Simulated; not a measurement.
## Ge2W: band structure with HSE03

Ge2W:

```
W Ge
1.0
    -1.66000    1.66000    4.09600
     1.66000   -1.66000    4.09600
     1.66000    1.66000   -4.09600
W Ge
1 2
Direct
  0.00000 0.00000 0.00000
  0.66670 0.66670 0.00000
  0.33330 0.33330 0.00000
```

* Program: an electronic-structure code
* Task: band structure
* Functional: HSE03
* Potentials or basis: built-in PAW
* Cutoff: 420 eV (not typed: the program's choice for these potentials)
* k mesh: 6 × 6 × 6
* Occupations: fermi-dirac, width 0.05 eV
* Spin: no spin polarisation
* Path: [["G", "X", "Y", "S", "G", "Z", "S1", "N", "P", "Y1", "Z"], ["X", "P"]]
* Points for each segment of the path: 4

```yaml
Pressure: -1.5 GPa
Largest_force: 0.747 eV/Å
Band_gap_on_the_k_mesh: none (metal or under the smearing width)
```

Forces in eV/Å, atoms in the order of the input:
```
W    0.000  0.000  0.000
Ge   0.000  0.000 -0.747
Ge   0.000  0.000  0.747
```

Stress tensor (GPa, compression positive):
```
-0.82  0.00  0.00
 0.00 -0.82  0.00
 0.00  0.00 -2.96
```

Levels at the corners of the path, in eV from the Fermi level:
| point | band 17 | band 18 | band 19 | band 20 | band 21 | band 22 | band 23 | band 24 | band 25 | band 26 |
| --- | --- | --- | --- | --- | --- | --- | --- | --- | --- | --- |
| Γ | -5.30 | -3.03 | -3.02 | -3.02 | 0.76 | 2.30 | 3.77 | 3.77 | 4.55 | 4.98 |
| X | -7.19 | -6.36 | -5.14 | -3.28 | -1.70 | 2.72 | 3.05 | 3.10 | 4.10 | 4.62 |
| Y | -6.23 | -5.29 | -4.90 | -3.14 | -2.22 | 1.81 | 2.52 | 2.88 | 5.31 | 5.89 |
| S | -8.15 | -2.94 | -2.78 | -2.67 | -0.07 | 2.18 | 3.73 | 3.95 | 4.51 | 4.74 |
| Γ | -5.30 | -3.03 | -3.02 | -3.02 | 0.76 | 2.30 | 3.77 | 3.77 | 4.55 | 4.98 |
| Z | -3.32 | -2.29 | -0.95 | -0.95 | -0.56 | -0.56 | 0.83 | 3.39 | 4.30 | 7.69 |
| S1 | -8.15 | -2.94 | -2.78 | -2.67 | -0.07 | 2.18 | 3.73 | 3.95 | 4.51 | 4.74 |
| N | -6.00 | -5.22 | -2.71 | -2.70 | -0.13 | 2.83 | 3.37 | 3.58 | 4.04 | 6.54 |
| P | -6.86 | -6.86 | -3.42 | -2.45 | -2.45 | -0.47 | 3.10 | 3.87 | 4.82 | 4.82 |
| Y1 | -6.23 | -5.29 | -4.90 | -3.14 | -2.22 | 1.81 | 2.52 | 2.88 | 5.31 | 5.89 |
| Z | -3.32 | -2.29 | -0.95 | -0.95 | -0.56 | -0.56 | 0.83 | 3.39 | 4.30 | 7.69 |
| X | -7.19 | -6.36 | -5.14 | -3.28 | -1.70 | 2.72 | 3.05 | 3.10 | 4.10 | 4.62 |
| P | -6.86 | -6.86 | -3.42 | -2.45 | -2.45 | -0.47 | 3.10 | 3.87 | 4.82 | 4.82 |

Run time: 2.1 min on 1 × NVIDIA H100 80GB HBM3 with 2 threads of AMD EPYC 7R13 Processor (Zen 3), with other jobs on the host, peak memory 3 GiB.

Caveat: the k mesh is coarse (spacing up to 0.45 Å⁻¹), so the values aren't converged, least of all with exact exchange; spin-orbit coupling is left out, which moves the levels of the heavy elements; the cell's inner coordinates are idealised or old, which leaves forces on the atoms; the PAW data sets come from PBE, with cores solved anew for the run's functional, which leaves a small shift of forces and pressure; the thresholds are loose for stress.
